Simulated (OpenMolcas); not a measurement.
# Ru⁴⁺ among point charges: CASSCF and CASPT2 levels and susceptibility

How does a field of 6 point charges split the states of Ru⁴⁺, and what χT follows?

Program: OpenMolcas 26.06. Level of theory: state-averaged CASSCF and CASPT2, spin-orbit coupling by RASSI with atomic mean-field integrals. These are calculated values, not measurements, unless marked.

### Step 1. Starting point

- Species: Ru⁴⁺ (ruthenium, Z = 44, 40 electrons)
- Basis: ANO-RCC-VDZP [6s5p3d1f], 43 functions
- Scalar Hamiltonian: DKH2, point nucleus
- Inactive shells: 1s 2s 2p 3s 3p 3d 4s 4p
- Active space: 4 electrons in 5 orbitals (4d)
- Some configurations of this space: 4d4
- Orbitals: optimised for each spin and parity, averaged over all roots

The outer shells:

4d4
```
4d [↑ ][↑ ][↑ ][↑ ][  ]
```

The ion sits among 6 point charges of -1.7 e arranged as an octahedron (Oh), 2.04 Å from the ion.

Each step is its own input file, run in one work folder so that later steps find the files of earlier ones. Labels, J, g values, rates, χT and fits are worked out afterwards by a script from the matrices that RASSI stores. The input lists half of the charges; inversion (Group=XYZ) makes the rest.

### Step 2. One- and two-electron integrals

a.inp

```
&GATEWAY
Coord
1

Ru 0.0 0.0 0.0
Basis=ANO-RCC-VDZP
Group=XYZ
NoMove
AngMom=0.0 0.0 0.0
AMFI
XField
3 Angstrom 0
2.040000 0.000000 0.000000 -1.700000
0.000000 2.040000 0.000000 -1.700000
0.000000 0.000000 2.040000 -1.700000
&SEWARD
```

Started as:

```console
OMP_NUM_THREADS=1 MOLCAS_MEM=1689 MOLCAS_PROJECT=a pymolcas a.inp > a.log
```

The log of the run:

```text
Basis set label: RU.ANO-RCC...6S5P3D1F.

      Electronic valence basis set:
      ------------------
      Associated Effective Charge  44.000000 au
      Associated Actual Charge     44.000000 au
      Nuclear Model: Point charge

      Shell  nPrim  nBasis  Cartesian Spherical Contaminant
         s      21       6        X
         p      18       5        X
         d      13       3                 X
         f       6       1                 X
                  Relativistic Douglas-Kroll-Hess integrals:
                    - DKH order of Hamiltonian: 2
                    - DKH order of Properties : 0
                  Atomic mean-field integrals
```

### Step 3. CASSCF: quintets of even parity, 5 roots

a.inp

```
&RASSCF
FileOrb=start.orb
Symmetry=1
Spin=5
nActEl=4 0 0
Inactive=9 9
Ras2=5 0
CIRoot=5 5 1
SDav=5
CIMx=300
Iter=120 100
PrWF=0.3
OrbListing=Nothing
MaxOrb=0
>>> COPY $Project.JobIph JOB001
```

start.orb holds the contracted functions of the basis, ordered by shell, or the orbitals of the step before.

The log of the run (excerpt; [...] marks lines left out):

```text
[...]
      Number of active orbitals                  5
[...]
      Spin quantum number                      2.0
[...]
      Active orbitals                            5   0
[...]
      Number of CSFs                             5
      Number of root(s) required                 5
[...]
      Convergence after  7 iterations
[...]
      Natural orbitals and occupation numbers for root  1
      sym 1:   1.000000  -0.000000   1.000000   1.000000   1.000000
      Natural orbitals and occupation numbers for root  2
      sym 1:   1.000000   1.000000   1.000000   1.000000   0.000000
      Natural orbitals and occupation numbers for root  3
      sym 1:   1.000000   1.000000   1.000000  -0.000000   1.000000
::    RASSCF root number  1 Total energy:  -4534.52584168
::    RASSCF root number  2 Total energy:  -4534.52584168
::    RASSCF root number  3 Total energy:  -4534.49847528
::    RASSCF root number  4 Total energy:  -4534.49847528
::    RASSCF root number  5 Total energy:  -4534.49847528
```

### Step 4. Reference wave functions, triplets of even parity, 45 roots

a.inp

```
&RASSCF
FileOrb=start.orb
Symmetry=1
Spin=3
nActEl=4 0 0
Inactive=9 9
Ras2=5 0
CIRoot=45 45 1
SDav=45
CIMx=300
Iter=120 100
PrWF=0.3
OrbListing=Nothing
MaxOrb=0
>>> COPY $Project.JobIph JOB002
```

Started as:

```console
OMP_NUM_THREADS=1 MOLCAS_MEM=1689 MOLCAS_PROJECT=a pymolcas a.inp > a.log
```

The log of the run (excerpt; [...] marks lines left out):

```text
[...]
      Number of active orbitals                  5
[...]
      Spin quantum number                      1.0
[...]
      Active orbitals                            5   0
[...]
      Number of CSFs                            45
      Number of root(s) required                45
[...]
      Convergence after  6 iterations
[...]
      Natural orbitals and occupation numbers for root  1
      sym 1:   0.999802   1.822348   0.134073   1.000017   0.043761
      Natural orbitals and occupation numbers for root  2
      sym 1:   0.999993   1.822234   0.043745   0.999851   0.134177
      Natural orbitals and occupation numbers for root  3
      sym 1:   1.822286   1.000027   0.134130   0.999805   0.043752
::    RASSCF root number  1 Total energy:  -4534.45467274
::    RASSCF root number  2 Total energy:  -4534.45467274
::    RASSCF root number  3 Total energy:  -4534.45467274
[...]
::    RASSCF root number 27 Total energy:  -4534.38095369
::    RASSCF root number 28 Total energy:  -4534.37828248
::    RASSCF root number 29 Total energy:  -4534.37828248
::    RASSCF root number 30 Total energy:  -4534.37828248
```

### Step 5. CASSCF: singlets of even parity, 50 roots

a.inp

```
&RASSCF
FileOrb=start.orb
Symmetry=1
Spin=1
nActEl=4 0 0
Inactive=9 9
Ras2=5 0
CIRoot=50 50 1
SDav=50
CIMx=300
Iter=120 100
PrWF=0.3
OrbListing=Nothing
MaxOrb=0
>>> COPY $Project.JobIph JOB003
```

Started as:

```console
OMP_NUM_THREADS=1 MOLCAS_MEM=1689 MOLCAS_PROJECT=a pymolcas a.inp > a.log
```

The log of the run (excerpt; [...] marks lines left out):

```text
[...]
      Number of active orbitals                  5
[...]
      Spin quantum number                      0.0
[...]
      Active orbitals                            5   0
[...]
      Number of CSFs                            50
      Number of root(s) required                50
[...]
      Convergence after  6 iterations
[...]
      Natural orbitals and occupation numbers for root  1
      sym 1:   0.921185   0.098701   0.120292   1.070653   1.789169
      Natural orbitals and occupation numbers for root  2
      sym 1:   0.899129   0.096991   0.118730   1.789773   1.095377
      Natural orbitals and occupation numbers for root  3
      sym 1:   1.770925   0.123475   0.115905   0.973000   1.016696
::    RASSCF root number  1 Total energy:  -4534.40985768
::    RASSCF root number  2 Total energy:  -4534.40985768
::    RASSCF root number  3 Total energy:  -4534.40985768
[...]
::    RASSCF root number 27 Total energy:  -4534.32721546
::    RASSCF root number 28 Total energy:  -4534.31637514
::    RASSCF root number 29 Total energy:  -4534.31390995
::    RASSCF root number 30 Total energy:  -4534.31390995
```

### Step 6. RASSI: spin-orbit coupling between the states

a.inp

```
&RASSI
NrOfJobIphs=3 5 45 50
1 2 3 4 5
1 2 3 4 5 6 7 8 9 10 11 12 13 14 15 16 17 18 19 20 21 22 23 24 25 26 27
28 29 30 31 32 33 34 35 36 37 38 39 40 41 42 43 44 45
1 2 3 4 5 6 7 8 9 10 11 12 13 14 15 16 17 18 19 20 21 22 23 24 25 26 27
28 29 30 31 32 33 34 35 36 37 38 39 40 41 42 43 44 45 46 47 48 49 50
IphNames
JOB001
JOB002
JOB003
EJob
SpinOrbit
DIPRint=1.0
SOCoupling=1000.0
Subsets=2
Property=9
'ANGMOM' 1 'ANGMOM' 2 'ANGMOM' 3 'MLTPL  1' 1 'MLTPL  1' 2 'MLTPL  1' 3
'AMFI' 1 'AMFI' 2 'AMFI' 3
SOProperty=3
'ANGMOM' 1 'ANGMOM' 2 'ANGMOM' 3
```

The log of the run (excerpt; [...] marks lines left out):

```text
SPIN-FREE ENERGIES:
  (Shifted by EMIN (a.u.) =      -4534.5258416805)
 SF State       Relative EMIN(au)   Rel lowest level(eV)    D:o, cm**(-1)      L_eff
     1             0.0000000000        0.0000000000              0.0000         2.0
     2             0.0000000000        0.0000000000              0.0000         2.0
     3             0.0273663977        0.7446776169           6006.2300         2.0
     4             0.0273663977        0.7446776169           6006.2300         2.0
     5             0.0273663977        0.7446776169           6006.2300         2.0
     6             0.0711689439        1.9366056199          15619.7777         4.2
     7             0.0711689439        1.9366056199          15619.7777         4.2
     8             0.0711689439        1.9366056199          15619.7777         4.2
     9             0.0905370042        2.4636373921          19870.5756         4.9
    10             0.0905370042        2.4636373921          19870.5756         4.9
[...]
Eigenvalues of complex Hamiltonian:
   -----------------------------------
  (Shifted by EMIN (a.u.) =      -4534.5258416805)
 SO State       Relative EMIN(au)   Rel lowest level(eV)    D:o, cm**(-1)     J-value
     1            -0.0044697163        0.0000000000              0.0000         1.6
     2            -0.0032539065        0.0330838697            266.8394         1.4
     3            -0.0032539065        0.0330838697            266.8394         2.0
     4            -0.0032539065        0.0330838697            266.8394         2.0
     5            -0.0020987977        0.0645159810            520.3565         2.0
     6            -0.0020987977        0.0645159810            520.3565         2.2
     7            -0.0014262829        0.0828160409            667.9564         2.3
     8            -0.0014262829        0.0828160409            667.9564         2.3
     9            -0.0014262829        0.0828160409            667.9564         2.1
    10            -0.0006994940        0.1025929751            827.4681         2.4
    11             0.0235689988        0.7629723064           6153.7867         1.7
[...]
```

These steps took 19 s in all on 1 thread of Arm Neoverse V2, shared host.

Spin-free states, with their symmetry labels:

| state | degeneracy | E (cm-1) | free-ion L (%) |
| --- | --- | --- | --- |
| 5E | 2 | 0 | D (100) |
| 5T2 | 3 | 6006 | D (100) |
| 3T1 | 3 | 15620 | H (57) |
| 3E | 2 | 19871 | H (95) |
| 3T1 | 3 | 20838 | H (43) |
| 3T2 | 3 | 21323 | H (50) |
| 3A2 | 1 | 22942 | F (100) |
| 3A1 | 1 | 23779 | G (100) |
| 1T2 | 3 | 25456 | I (49) |
| 3T1 | 3 | 25885 | H (70) |
| 1E | 2 | 25978 | I (82) |
| 3E | 2 | 26453 | G (82) |
| 3T2 | 3 | 26969 | H (45) |
| 3T1 | 3 | 28303 | G (53) |
| 1A1 | 1 | 29586 | G (42) |
| 1A2 | 1 | 29629 | I (98) |
| 1T2 | 3 | 30024 | I (58) |
| 1T1 | 3 | 31244 | I (53) |
| 3T2 | 3 | 31799 | G (77) |
| 3T1 | 3 | 32386 | F (40) |
| 3E | 2 | 33359 | D (84) |
| 1E | 2 | 35059 | G (70) |
| 3T2 | 3 | 35154 | D (92) |
| 1T2 | 3 | 35451 | I (87) |

With spin-orbit coupling:

```csv
E (cm-1),Degeneracy,Label,2S+1
0.0,1,A1,5
266.8,3,T1,5
520.4,2,E,5
668.0,3,T2,5
827.5,1,A2,5
6154,3,T2,5
6267,3,T1,5
6423,1,A1,5
7147,3,T1,5
7198,2,E,5
7681,3,T2,5
15096,1,A1,3
16030,3,T1,3
16249,3,T2,3
16429,2,E,3
20282,1,A1,3
20305,3,T2,3
20374,3,T1,3
20831,3,T1,3
21160,2,E,3
21918,3,T2,3
21976,3,T1,3
22759,1,A2,3
22774,2,E,3
```

The table of states holds 24 of 43 computed; the rest, higher up, is left out.

Powder χT (cm³ K/mol): 0.02 at 2 K, 0.05 at 5 K, 0.09 at 10 K, 0.19 at 20 K, 0.46 at 50 K, 0.90 at 100 K, 1.25 at 150 K, 1.50 at 200 K, 1.68 at 250 K, 1.82 at 300 K.

Orbitals of the lowest block (energies include the constant potential of the surroundings):

| shell | space | energy (hartree) | mean occupation | ⟨r²⟩ (bohr²) |
| --- | --- | --- | --- | --- |
| 1s | inactive | -816.0696 | 2.000 | 0.00147 |
| 2s | inactive | -119.6735 | 2.000 | 0.0249 |
| 2p | inactive | -106.9254 | 6.000 | 0.0197 |
| 3s | inactive | -21.7451 | 2.000 | 0.183 |
| 3p | inactive | -17.4331 | 6.000 | 0.187 |
| 3d | inactive | -10.4736 | 10.000 | 0.175 |
| 4s | inactive | -2.6599 | 2.000 | 1.17 |
| 4p | inactive | -1.3238 | 6.000 | 1.38 |
| 4d | RAS2 |  | 4.000 | 2.19 |

(Part 1 of 2 ends here.)
